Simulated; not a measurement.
# CH8SiSn: a spread of methods and bases

How do the results and run time of CH8SiSn respond when the settings are drawn wide?

Program: an electronic-structure code, Gaussian basis. Level of theory: the settings change from run to run. These are calculated values, not measurements.

**1. The molecule**

The geometry comes from an earlier relaxation with PBE0-D4 in a triple-zeta def2 set; it is a stationary point, not always the lowest conformer. Sn takes a core potential in def2 sets; no spin-orbit term is included.

SMILES `[CH3][SnH2][SiH3]`, 11 atoms, charge 0, spin multiplicity 1.

Atoms are counted from 1 here; the program's logs count them from 0.

Bond lengths: C1–Sn2 2.145 Å, C1–H4 1.090 Å, C1–H5 1.090 Å, C1–H6 1.090 Å, Sn2–Si3 2.564 Å, Sn2–H7 1.713 Å, Sn2–H8 1.713 Å, Si3–H9 1.488 Å, Si3–H10 1.487 Å, Si3–H11 1.488 Å. Angles: Sn2–C1–H4 109.8°, Sn2–C1–H5 109.9°, Sn2–C1–H6 109.9°, H4–C1–H5 109.1°, H4–C1–H6 109.1°, H5–C1–H6 109.1°, C1–Sn2–Si3 110.9°, C1–Sn2–H7 109.0°, C1–Sn2–H8 109.0°, Si3–Sn2–H7 110.1°, Si3–Sn2–H8 110.1°, H7–Sn2–H8 107.6°, Sn2–Si3–H9 110.2°, Sn2–Si3–H10 111.1°, Sn2–Si3–H11 110.2°, H9–Si3–H10 108.5°, H9–Si3–H11 108.2°, H10–Si3–H11 108.5°.

**2. wB97/x2c-TZVPPall**

Set apart from the defaults: unrestricted orbitals, atoms shaken by 0.08 Å.

File in.yaml:

```yaml
crystal:
  periodic: [false, false, false]
  atoms:
    - {symbol: C, position_ang: [-1.271716, 1.294149, -0.365634]}
    - {symbol: Sn, position_ang: [-0.181817, -0.373087, -0.934251]}
    - {symbol: Si, position_ang: [1.275960, -1.030738, 1.174706]}
    - {symbol: H, position_ang: [-1.793148, 1.628730, -1.260352]}
    - {symbol: H, position_ang: [-1.970554, 1.214527, 0.483066]}
    - {symbol: H, position_ang: [-0.688292, 2.266243, -0.159966]}
    - {symbol: H, position_ang: [-1.146021, -1.571395, -1.214804]}
    - {symbol: H, position_ang: [0.867083, 0.012843, -2.297655]}
    - {symbol: H, position_ang: [0.482127, -1.423554, 2.228115]}
    - {symbol: H, position_ang: [2.190673, -2.326677, 0.816178]}
    - {symbol: H, position_ang: [2.214552, 0.145559, 1.475896]}
basis:
  gaussian: {orbitals: x2c-TZVPPall}
magnetization: {spin_polarized: true, initial_magnetization: 0}
hamiltonian: {xc: {name: wB97}}
output: {forces: true}
```

Command:

```bash
$ dft run in.yaml --threads 2 --pin off --events-out ev --progress --plain --max-ram 20480MiB --backend cpu
```

Standard output:

```text
Functional definition: wB97
  name "wB97"
  cite "Chai & Head-Gordon, J. Chem. Phys. 128, 084106 (2008) doi:10.1063/1.2834918"
  cite "Becke, J. Chem. Phys. 107, 8554 (1997) doi:10.1063/1.475007"
  parameter omega = 0.4/bohr
  parameter cx1 = 1.13116
  parameter cx2 = -2.74915
  parameter cx3 = 12.0900
  parameter cx4 = -5.71642
  parameter css1 = -2.55352
  parameter css2 = 11.8926
  parameter css3 = -26.9452
  parameter css4 = 17.0927
  parameter cos1 = 3.99051
  parameter cos2 = -17.0066
  parameter cos3 = 1.07292
  parameter cos4 = 8.88211
  # The coefficients of nought are those of the uniform gas.
  exchange = spin_sum(e_x_unif_sr(omega)*poly(b97_u_x, 1, cx1, cx2, cx3, cx4)) + exact_x_lr(omega)
  correlation = spin_sum(e_c_pw_same_spin*poly(b97_u_same, 1, css1, css2, css3, css4))
      + integral(e_c_pw_opposite_spin*poly(b97_u_opposite, 1, cos1, cos2, cos3, cos4))
1522 factors; their error is unknown
460 factors; integrals over basis functions are off by at most 2.9e-5 eV
mean field evaluation 1: about -177149.7084 eV, gradient 2.3e1 eV
mean field evaluation 2: about -177150.9154 eV, gradient 1.7e1 eV
mean field evaluation 4: about -177152.1946 eV, gradient 6.5e-1 eV
mean field evaluation 8: about -177152.1674 eV, gradient 2.3e-2 eV
mean field -177152.16740295 eV, -6510.2220740064 hartree, gradient 3.5e-5 eV, S^2 0.000000; 0 other end points of the search recorded, 0 dependent functions left out
the calculation of the forces begins
reference -177152.16738964 eV, -6510.2220735175 hartree; 39, 39 occupied and 206, 206 virtual orbitals, 1522 factors
Total energy: -177152.16738964 eV, -6510.2220735175 hartree
Relativity: scalar
Atom 0 at    -1.271716     1.294149    -0.365634 Å, force     0.080380     3.144015     0.346054 eV/Å
Atom 1 at    -0.181817    -0.373087    -0.934251 Å, force     3.091545     1.180545     0.952428 eV/Å
Atom 2 at     1.275960    -1.030738     1.174706 Å, force     2.681298    -0.279599    -3.049088 eV/Å
Atom 3 at    -1.793148     1.628730    -1.260352 Å, force    -0.661775    -0.191465    -0.023088 eV/Å
Atom 4 at    -1.970554     1.214527     0.483066 Å, force     0.184421    -0.334663    -0.487225 eV/Å
Atom 5 at    -0.688292     2.266243    -0.159966 Å, force    -0.287819    -1.747492    -0.043762 eV/Å
Atom 6 at    -1.146021    -1.571395    -1.214804 Å, force    -1.666390    -2.000044    -0.710958 eV/Å
Atom 7 at     0.867083     0.012843    -2.297655 Å, force    -0.544620    -0.178471     0.568336 eV/Å
Atom 8 at     0.482127    -1.423554     2.228115 Å, force    -1.336788    -0.434594     1.947542 eV/Å
Atom 9 at     2.190673    -2.326677     0.816178 Å, force    -0.978761     1.549385     0.429462 eV/Å
Atom 10 at     2.214552     0.145559     1.475896 Å, force    -0.561492    -0.707618     0.070299 eV/Å
Dipole moment:    -0.223952     0.144356    -0.008162 e Å
```

Wall time 23 s (2 threads, shared host); peak memory 0.75 GiB.

Largest force 4.070 eV/Å, dipole 1.28 D, ⟨S²⟩ 0.000.

**3. B2PLYP/x2c-TZVPPall**

Options: atoms shaken by 0.03 Å, high accuracy.

File in.yaml:

```yaml
crystal:
  periodic: [false, false, false]
  atoms:
    - {symbol: C, position_ang: [-1.310627, 1.381820, -0.367949]}
    - {symbol: Sn, position_ang: [-0.136574, -0.379679, -0.861763]}
    - {symbol: Si, position_ang: [1.286182, -1.034134, 1.071751]}
    - {symbol: H, position_ang: [-1.927155, 1.639621, -1.212409]}
    - {symbol: H, position_ang: [-1.895972, 1.150637, 0.453029]}
    - {symbol: H, position_ang: [-0.665812, 2.257127, -0.133805]}
    - {symbol: H, position_ang: [-1.155746, -1.630305, -1.320394]}
    - {symbol: H, position_ang: [0.890411, 0.057725, -2.169324]}
    - {symbol: H, position_ang: [0.502977, -1.356848, 2.243837]}
    - {symbol: H, position_ang: [2.174336, -2.235386, 0.846309]}
    - {symbol: H, position_ang: [2.253554, 0.055524, 1.523041]}
basis:
  gaussian: {orbitals: x2c-TZVPPall}
hamiltonian: {xc: {name: B2PLYP}}
accuracy: high
output: {forces: true}
```

Same command.

Standard output:

```text
Functional definition: B2PLYP
  name "B2PLYP"
  cite "Grimme, J. Chem. Phys. 124, 034108 (2006) doi:10.1063/1.2148954"
  cite "Becke, Phys. Rev. A 38, 3098 (1988) doi:10.1103/PhysRevA.38.3098"
  cite "Lee, Yang & Parr, Phys. Rev. B 37, 785 (1988) doi:10.1103/PhysRevB.37.785"
  parameter a = 0.53
  parameter c = 0.27
  exchange = (1 - a)*b88_x + a*exact_x
  correlation = (1 - c)*lyp_c + c*(mp2_os + mp2_ss)
4384 factors; integrals over basis functions are off by at most 4.0e-8 eV
mean field evaluation 1: about -177106.3425 eV, gradient 4.1e1 eV
mean field evaluation 2: about -177106.4263 eV, gradient 4.1e1 eV
mean field evaluation 4: about -177110.3542 eV, gradient 3.4e0 eV
mean field evaluation 8: about -177110.3812 eV, gradient 1.4e-1 eV
mean field evaluation 16: about -177110.3813 eV, gradient 5.5e-5 eV
mean field -177110.38125798 eV, -6508.6864615025 hartree, gradient 4.5e-8 eV, S^2 0.000000; 0 other end points of the search recorded, 0 dependent functions left out
24 core orbitals not correlated: weight in the atoms' cores, before any rotation towards them, 1.000 or more for the frozen orbitals, at most 0.000 for the correlated occupied ones
reference -177110.38129054 eV, -6508.6864626993 hartree; 15, 15 occupied and 206, 206 virtual orbitals, 4384 factors
second order -22.00459344 eV of doubles, -0.00000000 eV of singles
the calculation of the forces begins
Total energy: -177116.32253077 eV, -6508.9047992506 hartree
Relativity: scalar
Atom 0 at    -1.310627     1.381820    -0.367949 Å, force     1.789563     0.758787    -1.219294 eV/Å
Atom 1 at    -0.136574    -0.379679    -0.861763 Å, force     0.027849     0.922803    -0.548653 eV/Å
Atom 2 at     1.286182    -1.034134     1.071751 Å, force     1.825981    -0.138417     0.676003 eV/Å
Atom 3 at    -1.927155     1.639621    -1.212409 Å, force    -0.249102     0.037948    -0.239141 eV/Å
Atom 4 at    -1.895972     1.150637     0.453029 Å, force    -1.232437    -0.331932     1.599667 eV/Å
Atom 5 at    -0.665812     2.257127    -0.133805 Å, force    -0.343095    -0.733259    -0.142592 eV/Å
Atom 6 at    -1.155746    -1.630305    -1.320394 Å, force    -0.251937    -0.283328    -0.144884 eV/Å
Atom 7 at     0.890411     0.057725    -2.169324 Å, force    -0.129242    -0.124986     0.044327 eV/Å
Atom 8 at     0.502977    -1.356848     2.243837 Å, force    -0.500433    -0.115795     0.477550 eV/Å
Atom 9 at     2.174336    -2.235386     0.846309 Å, force    -0.388619     0.361453    -0.138924 eV/Å
Atom 10 at     2.253554     0.055524     1.523041 Å, force    -0.548528    -0.353276    -0.364059 eV/Å
Dipole moment:    -0.160569     0.091823    -0.016142 e Å
```

It took 1.9 min on 2 threads, shared host; peak memory 2 GiB.

Largest force 2.295 eV/Å, dipole 0.89 D.

**4. PBE-QIDH/STO-3G**

Set apart from the defaults: atoms shaken by 0.08 Å, a point charge of 1.00 e beside it, high accuracy.

File in.yaml:

```yaml
crystal:
  periodic: [false, false, false]
  atoms:
    - {symbol: C, position_ang: [-1.199865, 1.352814, -0.381667]}
    - {symbol: Sn, position_ang: [-0.232528, -0.404221, -0.773710]}
    - {symbol: Si, position_ang: [1.289869, -1.129993, 1.160196]}
    - {symbol: H, position_ang: [-1.949076, 1.738821, -1.188293]}
    - {symbol: H, position_ang: [-1.910582, 1.079578, 0.418285]}
    - {symbol: H, position_ang: [-0.803198, 2.347069, -0.095039]}
    - {symbol: H, position_ang: [-1.191743, -1.480212, -1.420655]}
    - {symbol: H, position_ang: [0.779837, -0.039686, -2.347028]}
    - {symbol: H, position_ang: [0.382611, -1.312221, 2.153327]}
    - {symbol: H, position_ang: [2.139696, -2.364895, 0.777972]}
    - {symbol: H, position_ang: [2.225439, 0.015484, 1.476260]}
basis:
  gaussian: {orbitals: STO-3G, point_charges: [{charge: 1.00, position_ang: [5.136, -0.916, 0.026]}]}
hamiltonian: {xc: {name: PBE-QIDH}}
accuracy: high
```

Launched as before.

Standard output:

```text
Functional definition: PBE-QIDH
  name "PBE-QIDH"
  cite "Brémond, Sancho-García, Pérez-Jiménez & Adamo, J. Chem. Phys. 141, 031101 (2014) doi:10.1063/1.4890314"
  cite "Perdew, Burke & Ernzerhof, Phys. Rev. Lett. 77, 3865 (1996) doi:10.1103/PhysRevLett.77.3865"
  parameter a = 3^(-1/3)
  parameter c = 1/3
  exchange = (1 - a)*pbe_x + a*exact_x
  correlation = (1 - c)*pbe_c + c*(mp2_os + mp2_ss)
970 factors; integrals over basis functions are off by at most 3.9e-9 eV
mean field evaluation 1: about -171238.4901 eV, gradient 1.1e1 eV
mean field evaluation 2: about -171238.4797 eV, gradient 1.1e1 eV
mean field evaluation 4: about -171239.0982 eV, gradient 5.5e-1 eV
mean field evaluation 8: about -171239.0976 eV, gradient 2.1e-3 eV
mean field evaluation 16: about -171239.0976 eV, gradient 5.4e-8 eV
mean field -171239.09760807 eV, -6292.9207670673 hartree, gradient 5.4e-8 eV, S^2 0.000000; 0 other end points of the search recorded, 0 dependent functions left out
24 core orbitals not correlated: weight in the atoms' cores, before any rotation towards them, 1.000 or more for the frozen orbitals, at most 0.000 for the correlated occupied ones
reference -171239.09760889 eV, -6292.9207670975 hartree; 15, 15 occupied and 10, 10 virtual orbitals, 970 factors
second order -4.27655633 eV of doubles, -0.00000000 eV of singles
Total energy: -171240.52312766 eV, -6292.9731539462 hartree
```

It took 4.1 s on 2 threads, shared host.

**5. CAM-B3LYP/def2-TZVPP**

Options: density fitting with def2-universal-jkfit, a grid of angular degree 23, D4 dispersion, high accuracy.

File in.yaml:

```yaml
crystal:
  periodic: [false, false, false]
  atoms:
    - {symbol: C, position_ang: [-1.289466, 1.393698, -0.373222]}
    - {symbol: Sn, position_ang: [-0.119374, -0.334682, -0.869715]}
    - {symbol: Si, position_ang: [1.343349, -1.047415, 1.112112]}
    - {symbol: H, position_ang: [-1.901061, 1.683172, -1.227784]}
    - {symbol: H, position_ang: [-1.940908, 1.170814, 0.471644]}
    - {symbol: H, position_ang: [-0.633464, 2.222603, -0.107832]}
    - {symbol: H, position_ang: [-1.170727, -1.611101, -1.315730]}
    - {symbol: H, position_ang: [0.861995, 0.026379, -2.226236]}
    - {symbol: H, position_ang: [0.492664, -1.368080, 2.290281]}
    - {symbol: H, position_ang: [2.154657, -2.247783, 0.775847]}
    - {symbol: H, position_ang: [2.267638, 0.055492, 1.491436]}
basis:
  gaussian: {orbitals: def2-TZVPP, fitting: {mean_field: def2-universal-jkfit}, final_grid: {core_spheres: 8, valence_spheres: 7, degree: 23}}
hamiltonian: {xc: {name: CAM-B3LYP}, dispersion: d4}
accuracy: high
output: {forces: true}
```

Launched as before.

Standard output:

```text
Functional definition: CAM-B3LYP
  name "CAM-B3LYP"
  cite "Yanai, Tew & Handy, Chem. Phys. Lett. 393, 51 (2004) doi:10.1016/j.cplett.2004.06.011"
  cite "Iikura, Tsuneda, Yanai & Hirao, J. Chem. Phys. 115, 3540 (2001) doi:10.1063/1.1383587"
  cite "Becke, Phys. Rev. A 38, 3098 (1988) doi:10.1103/PhysRevA.38.3098"
  cite "Lee, Yang & Parr, Phys. Rev. B 37, 785 (1988) doi:10.1103/PhysRevB.37.785"
  cite "Vosko, Wilk & Nusair, Can. J. Phys. 58, 1200 (1980) doi:10.1139/p80-159"
  parameter alpha = 0.19
  parameter beta = 0.46
  parameter omega = 0.33/bohr
  parameter ac = 0.81
  # Exact exchange under (alpha + beta erf(omega r))/r, Becke's under what is left of 1/r.
  exchange = (1 - alpha - beta)*b88_x + beta*b88_x_sr(omega) + alpha*exact_x + beta*exact_x_lr(omega)
  correlation = (1 - ac)*vwn5_c + ac*lyp_c
565 factors; integrals over basis functions are off by at most 1.1e0 eV
565 factors; integrals over basis functions are off by at most 1.1e-5 eV
mean field evaluation 1: about -14871.3399 eV, gradient 4.5e1 eV
mean field evaluation 2: about -14870.9266 eV, gradient 4.4e1 eV
mean field evaluation 4: about -14875.8566 eV, gradient 1.3e0 eV
mean field evaluation 8: about -14875.8586 eV, gradient 1.4e-2 eV
mean field evaluation 16: about -14875.8586 eV, gradient 5.5e-7 eV
mean field -14875.85860046 eV, -546.6777203477 hartree, gradient 6.6e-8 eV, S^2 0.000000; 0 other end points of the search recorded, 0 dependent functions left out
the calculation of the forces begins
reference -14875.85862704 eV, -546.6777213247 hartree; 25, 25 occupied and 210, 210 virtual orbitals, 565 factors
Total energy: -14876.04558238 eV, -546.6845918067 hartree
Atom 0 at    -1.289466     1.393698    -0.373222 Å, force    -0.024474     0.029598    -0.001589 eV/Å
Atom 1 at    -0.119374    -0.334682    -0.869715 Å, force     0.017037    -0.043819    -0.041509 eV/Å
Atom 2 at     1.343349    -1.047415     1.112112 Å, force     0.064918    -0.030185     0.090262 eV/Å
Atom 3 at    -1.901061     1.683172    -1.227784 Å, force     0.051207    -0.011194     0.095860 eV/Å
Atom 4 at    -1.940908     1.170814     0.471644 Å, force     0.053481     0.038629    -0.079871 eV/Å
Atom 5 at    -0.633464     2.222603    -0.107832 Å, force    -0.076580    -0.066040    -0.022569 eV/Å
Atom 6 at    -1.170727    -1.611101    -1.315730 Å, force     0.043447     0.057126     0.017689 eV/Å
Atom 7 at     0.861995     0.026379    -2.226236 Å, force    -0.044942    -0.013926     0.057275 eV/Å
Atom 8 at     0.492664    -1.368080     2.290281 Å, force     0.089644     0.031393    -0.116633 eV/Å
Atom 9 at     2.154657    -2.247783     0.775847 Å, force    -0.082116     0.122742     0.035777 eV/Å
Atom 10 at     2.267638     0.055492     1.491436 Å, force    -0.091623    -0.114323    -0.034691 eV/Å
Dipole moment:    -0.071560     0.112931     0.043663 e Å
```

It took 6 s on 2 threads, shared host.

Largest force 0.152 eV/Å, dipole 0.68 D.

**6. wB97X-V/def2-TZVPP**

Options: relativity set to scalar.

Changes to in.yaml since step 5:

```diff
@@ -15,5 +15,4 @@
 basis:
-  gaussian: {orbitals: def2-TZVPP, fitting: {mean_field: def2-universal-jkfit}, final_grid: {core_spheres: 8, valence_spheres: 7, degree: 23}}
-hamiltonian: {xc: {name: CAM-B3LYP}, dispersion: d4}
-accuracy: high
+  gaussian: {orbitals: def2-TZVPP}
+hamiltonian: {xc: {name: wB97X-V}, pseudopotentials: {relativity: scalar}}
 output: {forces: true}
```

Launched as before.

Standard output:

```text
Functional definition: wB97X-V
  name "wB97X-V"
  cite "Mardirossian & Head-Gordon, Phys. Chem. Chem. Phys. 16, 9904 (2014) doi:10.1039/C3CP54374A"
  cite "Becke, J. Chem. Phys. 107, 8554 (1997) doi:10.1063/1.475007"
  cite "Vydrov & Van Voorhis, J. Chem. Phys. 133, 244103 (2010) doi:10.1063/1.3521275"
  parameter omega = 0.3/bohr
  parameter cx = 0.167
  parameter cx1 = 0.603
  parameter cx2 = 1.194
  parameter css0 = 0.556
  parameter css1 = -0.257
  parameter cos0 = 1.219
  parameter cos1 = -1.850
  parameter b = 6.0
  parameter c = 0.01
  exchange = spin_sum(e_x_unif_sr(omega)*poly(b97_u_x, 1 - cx, cx1, cx2)) + cx*exact_x_sr(omega) + exact_x_lr(omega)
  correlation = spin_sum(e_c_pw_same_spin*poly(b97_u_same, css0, css1))
      + integral(e_c_pw_opposite_spin*poly(b97_u_opposite, cos0, cos1)) + vv10(b, c)
1375 factors; their error is unknown
343 factors; integrals over basis functions are off by at most 1.1e-5 eV
mean field evaluation 1: about -14887.0360 eV, gradient 3.6e1 eV
mean field evaluation 2: about -14888.1827 eV, gradient 2.8e1 eV
mean field evaluation 4: about -14890.0649 eV, gradient 8.8e-1 eV
mean field evaluation 8: about -14890.1203 eV, gradient 3.4e-1 eV
mean field evaluation 16: about -14890.1204 eV, gradient 5.3e-5 eV
mean field -14890.12038537 eV, -547.2018312763 hartree, gradient 5.3e-5 eV, S^2 0.000000; 0 other end points of the search recorded, 0 dependent functions left out
the calculation of the forces begins
reference -14890.12038266 eV, -547.2018311768 hartree; 25, 25 occupied and 210, 210 virtual orbitals, 1375 factors
Total energy: -14890.12038266 eV, -547.2018311768 hartree
Relativity: scalar
Atom 0 at    -1.289466     1.393698    -0.373222 Å, force     0.081089    -0.125075    -0.044237 eV/Å
Atom 1 at    -0.119374    -0.334682    -0.869715 Å, force    -0.008668    -0.000215    -0.020345 eV/Å
Atom 2 at     1.343349    -1.047415     1.112112 Å, force     0.011435    -0.005576     0.015149 eV/Å
Atom 3 at    -1.901061     1.683172    -1.227784 Å, force    -0.018014     0.021826    -0.000501 eV/Å
Atom 4 at    -1.940908     1.170814     0.471644 Å, force    -0.023076     0.016383     0.018268 eV/Å
Atom 5 at    -0.633464     2.222603    -0.107832 Å, force    -0.003450     0.032048     0.009398 eV/Å
Atom 6 at    -1.170727    -1.611101    -1.315730 Å, force     0.043052     0.052941     0.021230 eV/Å
Atom 7 at     0.861995     0.026379    -2.226236 Å, force    -0.039560    -0.013452     0.058212 eV/Å
Atom 8 at     0.492664    -1.368080     2.290281 Å, force     0.042983     0.015127    -0.056366 eV/Å
Atom 9 at     2.154657    -2.247783     0.775847 Å, force    -0.041604     0.061117     0.015994 eV/Å
Atom 10 at     2.267638     0.055492     1.491436 Å, force    -0.044187    -0.055125    -0.016800 eV/Å
Dipole moment:    -0.071634     0.113706     0.044890 e Å
```

Run time: 15 s. Hardware: 2 threads, shared host; peak memory 0.82 GiB.

Largest force 0.155 eV/Å, dipole 0.68 D.

**7. wB97/def2-SVPD**

Changes to in.yaml since step 6:

```diff
@@ -15,4 +15,3 @@
 basis:
-  gaussian: {orbitals: def2-TZVPP}
-hamiltonian: {xc: {name: wB97X-V}, pseudopotentials: {relativity: scalar}}
-output: {forces: true}
+  gaussian: {orbitals: def2-SVPD}
+hamiltonian: {xc: {name: wB97}}
```

Same command.

Standard output:

```text
Functional definition: wB97
  name "wB97"
  cite "Chai & Head-Gordon, J. Chem. Phys. 128, 084106 (2008) doi:10.1063/1.2834918"
  cite "Becke, J. Chem. Phys. 107, 8554 (1997) doi:10.1063/1.475007"
  parameter omega = 0.4/bohr
  parameter cx1 = 1.13116
  parameter cx2 = -2.74915
  parameter cx3 = 12.0900
  parameter cx4 = -5.71642
  parameter css1 = -2.55352
  parameter css2 = 11.8926
  parameter css3 = -26.9452
  parameter css4 = 17.0927
  parameter cos1 = 3.99051
  parameter cos2 = -17.0066
  parameter cos3 = 1.07292
  parameter cos4 = 8.88211
  # The coefficients of nought are those of the uniform gas.
  exchange = spin_sum(e_x_unif_sr(omega)*poly(b97_u_x, 1, cx1, cx2, cx3, cx4)) + exact_x_lr(omega)
  correlation = spin_sum(e_c_pw_same_spin*poly(b97_u_same, 1, css1, css2, css3, css4))
      + integral(e_c_pw_opposite_spin*poly(b97_u_opposite, 1, cos1, cos2, cos3, cos4))
1262 factors; their error is unknown
696 factors; integrals over basis functions are off by at most 6.9e-6 eV
mean field evaluation 1: about -14871.2884 eV, gradient 2.7e1 eV
mean field evaluation 2: about -14872.3466 eV, gradient 1.9e1 eV
mean field evaluation 4: about -14873.2883 eV, gradient 3.4e-1 eV
mean field evaluation 8: about -14873.2837 eV, gradient 2.7e-2 eV
mean field evaluation 16: about -14873.2545 eV, gradient 4.0e-5 eV
mean field -14873.25453260 eV, -546.5820226189 hartree, gradient 4.0e-5 eV, S^2 0.000000; 0 other end points of the search recorded, 0 dependent functions left out
reference -14873.25451869 eV, -546.5820221080 hartree; 25, 25 occupied and 115, 115 virtual orbitals, 1262 factors
Total energy: -14873.25451869 eV, -546.5820221080 hartree
```

It took 6 s on 2 threads, shared host.

(Continued in part 2 of 2.)
